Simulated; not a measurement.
# CH4SZn: one molecule under many settings, part 2 of 2

Gaussian basis; the settings change from run to run. Earlier steps stand in the parts before.

## 7. BLYP/STO-3G

Set apart from the defaults: charge +1, multiplicity 2, atoms shaken by 0.15 Å, D3(BJ) with three-body dispersion, the search for lower states set to off.

File in.yaml:

```yaml
crystal:
  periodic: [false, false, false]
  atoms:
    - {symbol: C, position_ang: [-0.674503, 0.654079, -0.289238]}
    - {symbol: S, position_ang: [0.070921, 0.134747, 1.362060]}
    - {symbol: Zn, position_ang: [1.637882, -0.950129, 0.571482]}
    - {symbol: H, position_ang: [-0.986484, -0.132740, -0.916576]}
    - {symbol: H, position_ang: [-0.318775, 1.171656, -1.067852]}
    - {symbol: H, position_ang: [-1.748882, 1.055890, 0.013558]}
    - {symbol: H, position_ang: [2.673879, -1.633360, 0.110747]}
basis:
  gaussian: {orbitals: STO-3G}
total_charge: 1
magnetization: {spin_polarized: true, initial_magnetization: 1}
hamiltonian: {xc: {name: BLYP}, dispersion: d3bjatm}
scf: {lower_state_search: off}
output: {forces: true}
```

Launch:

```console
$ dft run in.yaml --threads 4 --pin off --events-out ev --progress --plain --max-ram 10444MiB
```

Standard output:

```text
Functional definition: BLYP
  name "BLYP"
  cite "Becke, Phys. Rev. A 38, 3098 (1988) doi:10.1103/PhysRevA.38.3098"
  cite "Lee, Yang & Parr, Phys. Rev. B 37, 785 (1988) doi:10.1103/PhysRevB.37.785"
  parameter beta = 0.0042
  parameter a = 0.04918
  parameter b = 0.132
  parameter c = 0.2533
  parameter d = 0.349
  exchange = b88_x(beta = beta)
  correlation = lyp_c(a = a, b = b, c = c, d = d)
these checks for a lower state are left out or cut short: stability, starts, cluster_reference, orbital_swaps, neighbouring_geometries, increment
381 factors; integrals over basis functions are off by at most 1.3e-3 eV
mean field evaluation 1: about -58706.7599 eV, gradient 2.1e2 eV
mean field evaluation 2: about -59154.2016 eV, gradient 8.4e1 eV
mean field evaluation 4: about -58324.3756 eV, gradient 2.0e2 eV
mean field evaluation 8: about -59199.5059 eV, gradient 1.3e2 eV
mean field evaluation 16: about -59651.9681 eV, gradient 4.4e0 eV
mean field evaluation 32: about -59652.4289 eV, gradient 3.9e-4 eV
a density is far from that of the atoms, so the factors are made again for it
396 factors; integrals over basis functions are off by at most 3.5e-5 eV
mean field -59652.42866300 eV, -2192.1863194967 hartree, gradient 3.9e-6 eV, S^2 0.758541; 0 other end points of the search recorded, 0 dependent functions left out
the calculation of the forces begins
reference -59652.42891044 eV, -2192.1863285902 hartree; 28, 27 occupied and 8, 9 virtual orbitals, 396 factors
Total energy: -59652.73420617 eV, -2192.1975480014 hartree
Atom 0 at    -0.674503     0.654079    -0.289238 Å, force    -5.807171    -1.447250     4.070087 eV/Å
Atom 1 at     0.070921     0.134747     1.362060 Å, force     1.737050    -0.612690    -1.287889 eV/Å
Atom 2 at     1.637882    -0.950129     0.571482 Å, force    -1.177998     0.903487     0.790814 eV/Å
Atom 3 at    -0.986484    -0.132740    -0.916576 Å, force    -0.722964    -3.371055    -0.370087 eV/Å
Atom 4 at    -0.318775     1.171656    -1.067852 Å, force     3.525812     4.653158    -2.733718 eV/Å
Atom 5 at    -1.748882     1.055890     0.013558 Å, force     2.443020    -0.099286    -0.421193 eV/Å
Atom 6 at     2.673879    -1.633360     0.110747 Å, force     0.002251    -0.026365    -0.048014 eV/Å
Dipole moment:     0.023953    -0.066459    -0.149737 e Å
Checks for a lower state left out: stability, starts, cluster_reference, orbital_swaps, neighbouring_geometries, increment
```

Wall time 1.9 s (4 threads of Arm Neoverse V2, shared host); peak memory 0.37 GiB.

Largest force 7.238 eV/Å, ⟨S²⟩ 0.759.

## 8. RPA/def2-mTZVP

This run has a point charge of 0.50 e beside it.

File in.yaml:

```yaml
crystal:
  periodic: [false, false, false]
  atoms:
    - {symbol: C, position_ang: [-0.921556, 0.608545, -0.282966]}
    - {symbol: S, position_ang: [-0.187233, 0.030692, 1.284537]}
    - {symbol: Zn, position_ang: [1.570270, -1.046237, 0.607104]}
    - {symbol: H, position_ang: [-1.228316, -0.223217, -0.915662]}
    - {symbol: H, position_ang: [-0.243714, 1.260558, -0.832176]}
    - {symbol: H, position_ang: [-1.808565, 1.182741, -0.015752]}
    - {symbol: H, position_ang: [2.819114, -1.813083, 0.154916]}
basis:
  gaussian: {orbitals: def2-mTZVP, point_charges: [{charge: 0.50, position_ang: [5.349, 0.173, 0.021]}]}
hamiltonian: {xc: {name: PBE0}}
correlation: {method: rpa}
```

Same command.

Standard output:

```text
Functional definition: PBE0
  name "PBE0"
  cite "Adamo & Barone, J. Chem. Phys. 110, 6158 (1999) doi:10.1063/1.478522"
  cite "Perdew, Burke & Ernzerhof, Phys. Rev. Lett. 77, 3865 (1996) doi:10.1103/PhysRevLett.77.3865"
  parent pbe
  parameter a = 0.25
  parameter kappa = 0.804
  parameter beta = 0.06672455060314922
  exchange = (1 - a)*pbe_x(kappa = kappa, mu = beta*pi^2/3) + a*exact_x
  correlation = pbe_c(beta = beta)
876 factors; integrals over basis functions are off by at most 1.1e-3 eV
mean field evaluation 1: about -60341.0682 eV, gradient 5.2e1 eV
mean field evaluation 2: about -60341.2496 eV, gradient 5.2e1 eV
mean field evaluation 4: about -60346.0770 eV, gradient 1.2e1 eV
mean field evaluation 8: about -60346.2283 eV, gradient 6.6e-1 eV
mean field evaluation 16: about -60346.2295 eV, gradient 8.6e-5 eV
mean field -60346.22946549 eV, -2217.6830287132 hartree, gradient 6.2e-6 eV, S^2 0.000000; 0 other end points of the search recorded, 0 dependent functions left out
11 core orbitals not correlated: weight in the atoms' cores, before any rotation towards them, 1.000 or more for the frozen orbitals, at most 0.000 for the correlated occupied ones
reference -60287.42686137 eV, -2215.5220728699 hartree; 17, 17 occupied and 58, 58 virtual orbitals, 876 factors
Total energy: -60313.24763827 eV, -2216.4709689187 hartree
```

Wall time 1.1 s (4 threads of Arm Neoverse V2, shared host); peak memory 0.37 GiB.

## 9. wPBEh/def2-mTZVP

Options: charge -1, multiplicity 2, atoms shaken by 0.15 Å, relativity set to none.

File in.yaml:

```yaml
crystal:
  periodic: [false, false, false]
  atoms:
    - {symbol: C, position_ang: [-1.082709, 0.712351, -0.049345]}
    - {symbol: S, position_ang: [-0.032945, -0.087433, 1.586041]}
    - {symbol: Zn, position_ang: [1.886417, -1.091747, 0.497562]}
    - {symbol: H, position_ang: [-1.088284, -0.247800, -1.013795]}
    - {symbol: H, position_ang: [-0.427763, 1.348205, -0.976770]}
    - {symbol: H, position_ang: [-1.854868, 1.301820, 0.220119]}
    - {symbol: H, position_ang: [2.626496, -1.923478, -0.165707]}
basis:
  gaussian: {orbitals: def2-mTZVP}
total_charge: -1
magnetization: {spin_polarized: true, initial_magnetization: 1}
hamiltonian: {xc: {name: wPBEh}, pseudopotentials: {relativity: none}}
output: {forces: true}
```

The command is unchanged.

Standard output:

```text
Functional definition: wPBEh
  name "wPBEh"
  cite "Heyd, Scuseria & Ernzerhof, J. Chem. Phys. 118, 8207 (2003) doi:10.1063/1.1564060"
  cite "Krukau, Vydrov, Izmaylov & Scuseria, J. Chem. Phys. 125, 224106 (2006) doi:10.1063/1.2404663"
  cite "Heyd & Scuseria, J. Chem. Phys. 120, 7274 (2004) doi:10.1063/1.1668634"
  cite "Ernzerhof & Perdew, J. Chem. Phys. 109, 3313 (1998) doi:10.1063/1.476928"
  cite "Perdew, Burke & Ernzerhof, Phys. Rev. Lett. 77, 3865 (1996) doi:10.1103/PhysRevLett.77.3865"
  parent pbe
  parameter a = 0.25
  parameter omega = 0.11/bohr
  exchange = wpbe_x - a*pbe_x_sr(omega) + a*exact_x_sr(omega)
  correlation = pbe_c
876 factors; integrals over basis functions are off by at most 1.1e-3 eV
82 factors; integrals over basis functions are off by at most 6.2e-7 eV
mean field evaluation 1: about -60339.4557 eV, gradient 3.2e1 eV
mean field evaluation 2: about -60328.3649 eV, gradient 6.9e1 eV
mean field evaluation 4: about -60342.0303 eV, gradient 7.9e0 eV
mean field evaluation 8: about -60342.5604 eV, gradient 4.3e-1 eV
mean field evaluation 16: about -60342.5632 eV, gradient 2.9e-3 eV
mean field evaluation 32: about -60342.4496 eV, gradient 4.3e-1 eV
mean field -60342.56315723 eV, -2217.5482943700 hartree, gradient 1.8e-5 eV, S^2 0.756983; 3 other end points of the search recorded, 0 dependent functions left out
the calculation of the forces begins
reference -60342.56320229 eV, -2217.5482960259 hartree; 29, 28 occupied and 57, 58 virtual orbitals, 876 factors
Total energy: -60342.56320229 eV, -2217.5482960259 hartree
Atom 0 at    -1.082709     0.712351    -0.049345 Å, force     5.821972    -3.360988    -6.391479 eV/Å
Atom 1 at    -0.032945    -0.087433     1.586041 Å, force     1.267344    -0.128700    -1.864337 eV/Å
Atom 2 at     1.886417    -1.091747     0.497562 Å, force    -4.321279     4.396288     5.326192 eV/Å
Atom 3 at    -1.088284    -0.247800    -1.013795 Å, force    -1.445731     2.214658     3.191367 eV/Å
Atom 4 at    -0.427763     1.348205    -0.976770 Å, force    -1.185346    -0.723363     3.232788 eV/Å
Atom 5 at    -1.854868     1.301820     0.220119 Å, force    -3.400761     1.501390     0.465897 eV/Å
Atom 6 at     2.626496    -1.923478    -0.165707 Å, force     3.263801    -3.899286    -3.960428 eV/Å
Dipole moment:     0.521201    -0.225280    -0.420686 e Å
```

Wall time 2.9 s (4 threads of Arm Neoverse V2, shared host); peak memory 0.37 GiB.

Largest force 9.276 eV/Å, ⟨S²⟩ 0.757.

## 10. PBE0-DH/x2c-TZVPPall

Options: a point charge of 2.00 e beside it, the search for lower states set to light.

File in.yaml:

```yaml
crystal:
  periodic: [false, false, false]
  atoms:
    - {symbol: C, position_ang: [-0.921556, 0.608545, -0.282966]}
    - {symbol: S, position_ang: [-0.187233, 0.030692, 1.284537]}
    - {symbol: Zn, position_ang: [1.570270, -1.046237, 0.607104]}
    - {symbol: H, position_ang: [-1.228316, -0.223217, -0.915662]}
    - {symbol: H, position_ang: [-0.243714, 1.260558, -0.832176]}
    - {symbol: H, position_ang: [-1.808565, 1.182741, -0.015752]}
    - {symbol: H, position_ang: [2.819114, -1.813083, 0.154916]}
basis:
  gaussian: {orbitals: x2c-TZVPPall, point_charges: [{charge: 2.00, position_ang: [6.669, -0.435, 0.116]}]}
hamiltonian: {xc: {name: PBE0-DH}}
scf: {lower_state_search: light}
```

The command is unchanged.

Standard output:

```text
Functional definition: PBE0-DH
  name "PBE0-DH"
  cite "Brémond & Adamo, J. Chem. Phys. 135, 024106 (2011) doi:10.1063/1.3604569"
  cite "Perdew, Burke & Ernzerhof, Phys. Rev. Lett. 77, 3865 (1996) doi:10.1103/PhysRevLett.77.3865"
  parameter a = 1/2
  parameter c = 1/8
  exchange = (1 - a)*pbe_x + a*exact_x
  correlation = (1 - c)*pbe_c + c*(mp2_os + mp2_ss)
1199 factors; integrals over basis functions are off by at most 9.3e-4 eV
mean field evaluation 1: about -60816.7124 eV, gradient 3.8e1 eV
mean field evaluation 2: about -60816.9131 eV, gradient 3.8e1 eV
mean field evaluation 4: about -60819.5995 eV, gradient 8.9e0 eV
mean field evaluation 8: about -60819.6672 eV, gradient 6.0e-1 eV
mean field evaluation 16: about -60819.6677 eV, gradient 2.5e-4 eV
mean field -60819.66771535 eV, -2235.0815634877 hartree, gradient 2.6e-6 eV, S^2 0.000000; 0 other end points of the search recorded, 0 dependent functions left out
11 core orbitals not correlated: weight in the atoms' cores, before any rotation towards them, 1.000 or more for the frozen orbitals, at most 0.000 for the correlated occupied ones
reference -60819.66773545 eV, -2235.0815642264 hartree; 17, 17 occupied and 165, 165 virtual orbitals, 1199 factors
second order -39.10720482 eV of doubles, -0.00000000 eV of singles
Total energy: -60824.55613605 eV, -2235.2612096350 hartree
Relativity: scalar
```

It took 2.6 s on 4 threads of Arm Neoverse V2, shared host; peak memory 0.41 GiB.

## 11. The runs in one table

```csv
level,charge,multiplicity,geometry,functions,energy (eV),time
BHLYP/pcseg-2,0,1,relaxed,176,-60357.903,1.4 s
PBE-QIDH/x2c-TZVPPall,1,2,shaken,193,-60810.162,16 s
wB97X-V/def2-mTZVP,0,3,"relaxed, point charge",86,-60347.112,12 s
BHLYP/def2-SVPD,-1,2,relaxed,113,-60344.569,4.4 s
SVWN5/def2-TZVPD,0,1,"relaxed, point charge",170,-60232.531,0.65 s
BLYP/STO-3G,1,2,shaken,36,-59652.734,1.9 s
RPA/def2-mTZVP,0,1,"relaxed, point charge",86,-60313.248,1.1 s
wPBEh/def2-mTZVP,-1,2,shaken,86,-60342.563,2.9 s
PBE0-DH/x2c-TZVPPall,0,1,"relaxed, point charge",193,-60824.556,2.6 s
```

## 12. Results

The summary covers parts 1 to 2.

| quantity | value |
| --- | --- |
| runs | 9 |
| quickest | SVWN5/def2-TZVPD, 0.65 s |
| slowest | PBE-QIDH/x2c-TZVPPall, 16 s |

In words: The runs differ in state or geometry as well as level, so their energies can't be set against each other. PBE-QIDH/x2c-TZVPPall took 24 times as long as SVWN5/def2-TZVPD. The jobs differ in tasks and options as well as level. At the PBE0-D4/def2-TZVP geometry and in the same state, runs without warnings or point charges leave forces up to 0.36 eV/Å (BHLYP/pcseg-2).
